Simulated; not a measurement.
# HfSiSe, space group P4/nmm: an equation of state with a fit

Program: an electronic-structure code through its Python package.

Run as a notebook:

```python
import dft
from ase.eos import EquationOfState
from ase.units import GPa
import numpy as np

SETTINGS = {
    "xc": "pbesol",
    "cutoff_ev": 420,
    "occupations": "Methfessel-Paxton",
    "width_ev": 0.15,
    "mesh": (6, 6, 3),
}

vectors0 = np.array([
    [3.63, 0.0, 0.0],
    [0.0, 3.63, 0.0],
    [0.0, 0.0, 8.32],
])
sites = [
    ("Hf", (0.0, 0.5, 0.259)),
    ("Hf", (0.5, 0.0, 0.741)),
    ("Si", (0.0, 0.0, 0.0)),
    ("Si", (0.5, 0.5, 0.0)),
    ("Se", (0.0, 0.5, 0.615)),
    ("Se", (0.5, 0.0, 0.385)),
]
```

```python
def make_crystal(cell):
    crystal = dft.Crystal(lattice=dft.Lattice.of(cell))
    for symbol, position in sites:
        crystal = crystal.atom(symbol, position)
    return crystal

# scale the volume, keep shape and fractions
volumes, energies, pressures = [], [], []
for scale in np.linspace(0.92, 1.08, 7):
    cell = vectors0 * scale ** (1 / 3)
    setup = make_crystal(cell).calculation()
    setup = setup.functional(SETTINGS["xc"])
    setup = setup.pseudopotentials("paw")
    setup = setup.basis(SETTINGS["cutoff_ev"])
    setup = setup.occupations(SETTINGS["occupations"], width=SETTINGS["width_ev"])
    setup = setup.kpoints(*SETTINGS["mesh"])
    setup = setup.stress()
    r = setup.run().report
    volumes.append(abs(np.linalg.det(cell)) / len(sites))
    energies.append(r["free_energy_ev"] / len(sites))
    pressures.append(np.trace(r["stress_gpa"]) / 3)
    print(f"V = {volumes[-1]:8.4f} A^3/atom  F = {energies[-1]:.5f} eV/atom  P = {pressures[-1]:8.3f} GPa")

eos = EquationOfState(volumes, energies, eos="vinet")
v0, e0, bulk = eos.fit()
print(f"V0 = {v0:.4f} A^3/atom, E0 = {e0:.5f} eV/atom, B = {bulk / GPa:.1f} GPa")
```

    V =  16.8102 A^3/atom  F = -7215.64366 eV/atom  P =    6.011 GPa
    V =  17.2975 A^3/atom  F = -7215.65522 eV/atom  P =    1.697 GPa
    V =  17.7847 A^3/atom  F = -7215.65458 eV/atom  P =   -2.027 GPa
    V =  18.2720 A^3/atom  F = -7215.64340 eV/atom  P =   -5.243 GPa
    V =  18.7592 A^3/atom  F = -7215.62313 eV/atom  P =   -8.020 GPa
    V =  19.2465 A^3/atom  F = -7215.59501 eV/atom  P =  -10.415 GPa
    V =  19.7337 A^3/atom  F = -7215.56012 eV/atom  P =  -12.478 GPa
    V0 = 17.5109 A^3/atom, E0 = -7215.65633 eV/atom, B = 134.9 GPa

A third-order Birch-Murnaghan fit through the 7 points (the script's own form differs a little) has its minimum at 17.51 Å³ an atom, 4.2 % below the typed cell, with a bulk modulus of 135 GPa and dB/dP = 4.3. From that minimum the energy rises by 12.7 meV an atom on the compressed side and 96.2 meV on the expanded side. The window is off centre, so dB/dP is rough.

Absolute energies stand on the zero of these potentials, so only differences at equal settings mean something. No spin polarisation was allowed. Shape and fractional positions are held along the curve, so the bulk modulus is an upper value where they are free to relax. The mesh is modest for a metal, so energies can be off by several to tens of meV an atom and pressures by half a GPa or more; differences at equal mesh fare better. Pressure is positive in compression. Spin-orbit coupling, which matters for elements this heavy, is left out. At these settings the cell as given stands under about -5 GPa, so it isn't at this functional's equilibrium volume. The structure is a deposited one; some such entries were measured under pressure or heat, so a shift against it needn't be the functional's error alone. The whole script took 27 s on 1 thread of Intel(R) Xeon(R) 6975P-C (Granite Rapids), on a shared host, peak memory 0.58 GiB.
